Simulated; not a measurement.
# AlGaAs₂: a line through a two-coordinate scan, part 2 of 2

Aim: follow the energy of AlGaAs2 (R3m, No. 160; 8 atoms in the cell) along one coordinate, amplitude of mode 5 (61 cm⁻¹), with the other held at amplitude of mode 4 (61 cm⁻¹) = −0.128 Å.

DFT PBEsol, scalar-relativistic, plane waves, PAW.

## (6) Point (−0.128 Å, −0.128 Å)

File input.yaml:

```yaml
crystal:
  lattice:
    - [2.0043598368, -3.471653074, 0.0]
    - [2.0043598368, 1.1572176913, 6.5436546948]
    - [-6.0130795104, -3.471653074, 0.0]
  atoms:
    - { symbol: Al, position: [0.4820988988, 1.0099919315, 0.4959061788] }
    - { symbol: Al, position: [0.0179011012, 0.9885945901, 1.0036226618] }
    - { symbol: Ga, position: [0.5318805031, 0.4810202526, -0.0039694076] }
    - { symbol: Ga, position: [0.9681194969, 0.5197593634, 0.5042292796] }
    - { symbol: As, position: [0.470455585, 0.3859706353, 0.6213765649] }
    - { symbol: As, position: [0.029544415, 0.3640136181, 0.1286181863] }
    - { symbol: As, position: [0.5187127469, 0.8570619013, 0.1214942942] }
    - { symbol: As, position: [-0.0187127469, 0.8935937077, 0.6287242422] }
basis:
  ecutwfc: 420
kpoints:
  mp_grid: { grid: [8, 4, 4] }
hamiltonian:
  xc: pbesol
  pseudopotentials: { kind: paw, paw: { folder: soft_1 } }
scf:
  occupations: { method: gaussian, width: 0.05 }
output:
  forces: true
  stress: true
  eigenvalues: true
```

Command:

```console
$ dft run input.yaml --threads 2 --pin off --max-ram 4096MiB --backend cpu --events-out ev --progress --plain --runs-dir out
```

Log, cut to the lines that bear on the results:

```text
Warning: <dir> the record states the generating functional pbe (its physics header spells it `PBE`), which answers neither for hamiltonian.xc's functional nor for the pbesol family's — results may be inconsistent (PPs are generated against a specific XC)
[...]
Warning: RAYON_NUM_THREADS=2 ignored (pool sized by the plan → 2); use --threads N
[...]
Pseudopotentials: kind: paw
Pseudopotential: Al, paw, valence charge 3, recommended cutoff 420 eV (normal), <dir>
Pseudopotential: Ga, paw, valence charge 13, recommended cutoff 420 eV (normal), <dir>
Pseudopotential: As, paw, valence charge 15, recommended cutoff 420 eV (normal), <dir>
Functional definition: PBEsol
[...]
Crystal: 8 atoms, lattice volume = 182.135 Å³
Basis set: ecut = 420 eV, 3559 PW (Γ), exchange–correlation on 54×96×96 points (8 copies of the dense FFT grid, shifted against one another)
Bands: 56, of which v1, the nominal top of the filled ones, is band 46 counted from 1 (45 counted from 0)
Symmetry: 1 space group operations
[...]
SCF iter   9: F=-27790.528043 eV  HF=-27790.528043 eV  |F-HF|=8.39e-8  |Δ(HF+E_count)|=   2.03e-7  Δρ=4.12e-6  dr2=3.28e-8  ethr=1.09e-10  ⟨swp⟩=11.1  Hψ=18486  notcnv=0
[...]
SCF converged after 9 iterations
Free energy (F): -27790.528043 eV
[...]
E sigma→0 (E₀):  -27790.528043 eV
Fermi energy:    7.251120 eV
[...]
--- Forces (eV/Å), atoms counted from 1 ---
  atom   1  Al     0.04686299    -0.00115372    -0.05536706
  atom   2  Al     0.05216524     0.06884882     0.00214373
  atom   3  Ga     0.02876636     0.17374060     0.09834189
  atom   4  Ga     0.12445244    -0.07042396    -0.14904876
  atom   5  As    -0.06061356    -0.19753165    -0.06060160
  atom   6  As    -0.09870065     0.08717395     0.10174897
  atom   7  As    -0.07110097     0.05140601     0.16025416
  atom   8  As    -0.02183250    -0.11205904    -0.09745269
[...]
--- Stress (GPa, compression-positive) ---
       -0.481275      -0.200610       0.191403
       -0.200610      -0.222824      -0.035412
        0.191400      -0.035405      -0.152286
  P = ⅓ Tr σ = -0.2855 GPa (-2.855 kbar)
--- Band table (eV; the first three rows and the last of 68) ---
[...]
```

Wall time 36 s (2 threads of Arm Neoverse V2, shared host); peak memory 0.74 GiB.

That is 0.08 eV from the zero.

## (7) Point (−0.128 Å, 0.000 Å)

File input.yaml:

```yaml
crystal:
  lattice:
    - [2.0043598368, -3.471653074, 0.0]
    - [2.0043598368, 1.1572176913, 6.5436546948]
    - [-6.0130795104, -3.471653074, 0.0]
  atoms:
    - { symbol: Al, position: [0.4820988988, 0.9992932608, 0.4997644203] }
    - { symbol: Al, position: [0.0179011012, 0.9992932608, 0.9997644203] }
    - { symbol: Ga, position: [0.5318805031, 0.500389808, 0.000129936] }
    - { symbol: Ga, position: [0.9681194969, 0.500389808, 0.500129936] }
    - { symbol: As, position: [0.470455585, 0.3749921267, 0.6249973756] }
    - { symbol: As, position: [0.029544415, 0.3749921267, 0.1249973756] }
    - { symbol: As, position: [0.5187127469, 0.8753278045, 0.1251092682] }
    - { symbol: As, position: [-0.0187127469, 0.8753278045, 0.6251092682] }
basis:
  ecutwfc: 420
kpoints:
  mp_grid: { grid: [8, 4, 4] }
hamiltonian:
  xc: pbesol
  pseudopotentials: { kind: paw, paw: { folder: soft_1 } }
scf:
  occupations: { method: gaussian, width: 0.05 }
output:
  forces: true
  stress: true
  eigenvalues: true
```

Command:

```console
$ dft run input.yaml --threads 2 --pin off --max-ram 4096MiB --backend cpu --events-out ev --progress --plain --runs-dir out
```

Log, cut to the lines that bear on the results:

```text
Warning: <dir> the record states the generating functional pbe (its physics header spells it `PBE`), which answers neither for hamiltonian.xc's functional nor for the pbesol family's — results may be inconsistent (PPs are generated against a specific XC)
[...]
Warning: RAYON_NUM_THREADS=2 ignored (pool sized by the plan → 2); use --threads N
[...]
[... 5 set-up lines as earlier in the session ...]
[...]
Crystal: 8 atoms, lattice volume = 182.135 Å³
Basis set: ecut = 420 eV, 3559 PW (Γ), exchange–correlation on 54×96×96 points (8 copies of the dense FFT grid, shifted against one another)
Bands: 56, of which v1, the nominal top of the filled ones, is band 46 counted from 1 (45 counted from 0)
Symmetry: 2 space group operations
[...]
SCF iter   9: F=-27790.570864 eV  HF=-27790.570864 eV  |F-HF|=7.22e-8  |Δ(HF+E_count)|=   2.06e-7  Δρ=3.54e-6  dr2=2.87e-8  ethr=1.09e-10  ⟨swp⟩=11.2  Hψ=13466  notcnv=0
[...]
SCF converged after 9 iterations
Free energy (F): -27790.570864 eV
[...]
E sigma→0 (E₀):  -27790.570864 eV
Fermi energy:    7.250682 eV
[...]
--- Forces (eV/Å), atoms counted from 1 ---
  atom   1  Al     0.03530328    -0.01129637    -0.00694598
  atom   2  Al     0.00786870     0.03622172    -0.00694598
  atom   3  Ga    -0.01062516     0.14171377    -0.00380953
  atom   4  Ga     0.11741514    -0.08005855    -0.00380953
  atom   5  As     0.00813661    -0.14498428     0.00494211
  atom   6  As    -0.12149176     0.07953865     0.00494211
  atom   7  As    -0.05820448     0.05854210     0.00582277
  atom   8  As     0.02159670    -0.07967761     0.00582277
[...]
--- Stress (GPa, compression-positive) ---
       -0.234773      -0.076122       0.100260
       -0.076122      -0.146875       0.057885
        0.100264       0.057888      -0.050982
  P = ⅓ Tr σ = -0.1442 GPa (-1.442 kbar)
--- Band table (eV; the first three rows and the last of 50) ---
[...]
```

Run time: 26 s. Hardware: 2 threads of Arm Neoverse V2, shared host; peak memory 0.65 GiB.

On the map this point reads 0.039 eV.

## (8) Changed: occupations.method tetrahedron, ecutwfc left out, width left out

Changes to input.yaml since step 7:

```diff
@@ -14,4 +14,2 @@
     - { symbol: As, position: [-0.0187127469, 0.8753278045, 0.6251092682] }
-basis:
-  ecutwfc: 420
 kpoints:
@@ -22,6 +20,6 @@
 scf:
-  occupations: { method: gaussian, width: 0.05 }
+  occupations: { method: tetrahedron }
 output:
   forces: true
+  eigenvalues: true
   stress: true
-  eigenvalues: true
```

Command:

```console
$ dft run input.yaml --threads 2 --pin off --max-ram 4096MiB --backend cpu --events-out ev --progress --plain --runs-dir out
```

Log, cut to the lines that bear on the results:

```text
Warning: output.forces, output.stress, relax.cell or npt_langevin: where a Kohn–Sham band that disperses or a degenerate level is filled in part under the method tetrahedron, the forces or the stress that this run publishes need not agree with its energy (scf.occupations.method in the [...]
Warning: <dir> the record states the generating functional pbe (its physics header spells it `PBE`), which answers neither for hamiltonian.xc's functional nor for the pbesol family's — results may be inconsistent (PPs are generated against a specific XC)
[...]
Warning: RAYON_NUM_THREADS=2 ignored (pool sized by the plan → 2); use --threads N
band count auto-derived: 57 (N_el = 92.0; filled up to band 46; 56 by the electrons, moments and atoms)
[...]
[... 5 set-up lines as earlier in the session ...]
[...]
Crystal: 8 atoms, lattice volume = 182.135 Å³
[...]
SCF iter   9: F=-27790.570864 eV  HF=-27790.570864 eV  |F-HF|=5.69e-8  |Δ(HF+E_count)|=   1.84e-7  Δρ=3.47e-6  dr2=2.56e-8  ethr=1.09e-10  ⟨swp⟩=9.0  Hψ=13025  notcnv=0
[...]
SCF converged after 9 iterations
Stability not checked: this state was not tested for a lower state beside it, because cold or Methfessel-Paxton smearing, or corrected tetrahedra, fill the levels in a way that the test cannot read (fill_not_monotonic; see scf.lower_state_search)
Free energy (F): -27790.570864 eV
[...]
E sigma→0 (E₀):  -27790.570864 eV
Fermi energy:    6.866768 eV
[...]
--- Forces (eV/Å), atoms counted from 1 ---
  atom   1  Al     0.03530336    -0.01129653    -0.00694725
  atom   2  Al     0.00786860     0.03622187    -0.00694725
  atom   3  Ga    -0.01062503     0.14171370    -0.00380927
  atom   4  Ga     0.11741515    -0.08005840    -0.00380927
  atom   5  As     0.00813649    -0.14498417     0.00494376
  atom   6  As    -0.12149173     0.07953849     0.00494376
  atom   7  As    -0.05820455     0.05854218     0.00582171
  atom   8  As     0.02159674    -0.07967771     0.00582171
[...]
--- Stress (GPa, compression-positive) ---
       -0.234774      -0.076123       0.100260
       -0.076123      -0.146875       0.057885
        0.100264       0.057888      -0.050979
  P = ⅓ Tr σ = -0.1442 GPa (-1.442 kbar)
--- Band table (eV; the first three rows and the last of 50) ---
[...]
```

It took 24 s on 2 threads of Arm Neoverse V2, shared host; peak memory 0.64 GiB.

```
    run     ending       energy change  pressure (GPa)  gap (eV)  force (eV/Å)  cycles  time
 step 7  converged                   0            -0.1      0.77          0.15       9  26 s
variant  converged  0.0 meV/atom (σ→0)            -0.1      0.77          0.15       9  24 s
```

The changed input (smearing) leaves the energy the same to the digits printed.

## (9) What came out

The summary covers parts 1 to 2.

```
amplitude of mode 5 (61 cm⁻¹), largest displacement (Å)  step  energy (eV)  slope (eV per Å)  pressure (GPa)  band gap on the k-mesh (eV)  largest force on an atom (eV/Å)
                                                 −0.511     3         0.81              −3.3           −1.82                         0.20                             1.03
                                                 −0.383     4         0.46              −2.3           −1.23                         0.42                             0.70
                                                 −0.256     5         0.22              −1.4           −0.68                         0.60                             0.40
                                                 −0.128     6         0.08              −0.7           −0.28                         0.72                             0.21
                                                  0.000     7        0.039               0.0           −0.14                         0.77                             0.14
                                                  0.128     –         0.08               0.7           −0.28                         0.72                             0.21
                                                  0.256     –         0.22               1.4           −0.68                         0.60                             0.40
                                                  0.383     –         0.46               2.3           −1.23                         0.42                             0.70
                                                  0.511     –         0.81               3.3           −1.82                         0.20                             1.03
```

Energies count from the relaxed high-symmetry cell. Rows without a step come from runs not printed here or follow by symmetry. Slopes come from the forces (and the stress, where the cell changes), not from differences of energies.

```
                                                                                               run       outcome
step 8, run with occupations.method tetrahedron, ecutwfc left out, width left out (against step 7)  0.0 meV/atom
```

What this shows: Of the points computed the energy is lowest at 0.000 Å, 0.039 eV from the zero. Energies and slopes round the minimum, fitted together, put the minimum at 0.0000 Å, with a curvature of about 5.2 eV per Å². The highest point computed, at −0.511 Å, lies 0.77 eV above the lowest. This is one cut through a surface in two coordinates; the map's lowest point lies off it. A rigid map gives upper bounds: relaxing the other coordinates can only lower a point. 

The gaps are Kohn-Sham values of a semilocal functional, not quasiparticle or optical gaps. Such gaps usually fall short of the measured ones.
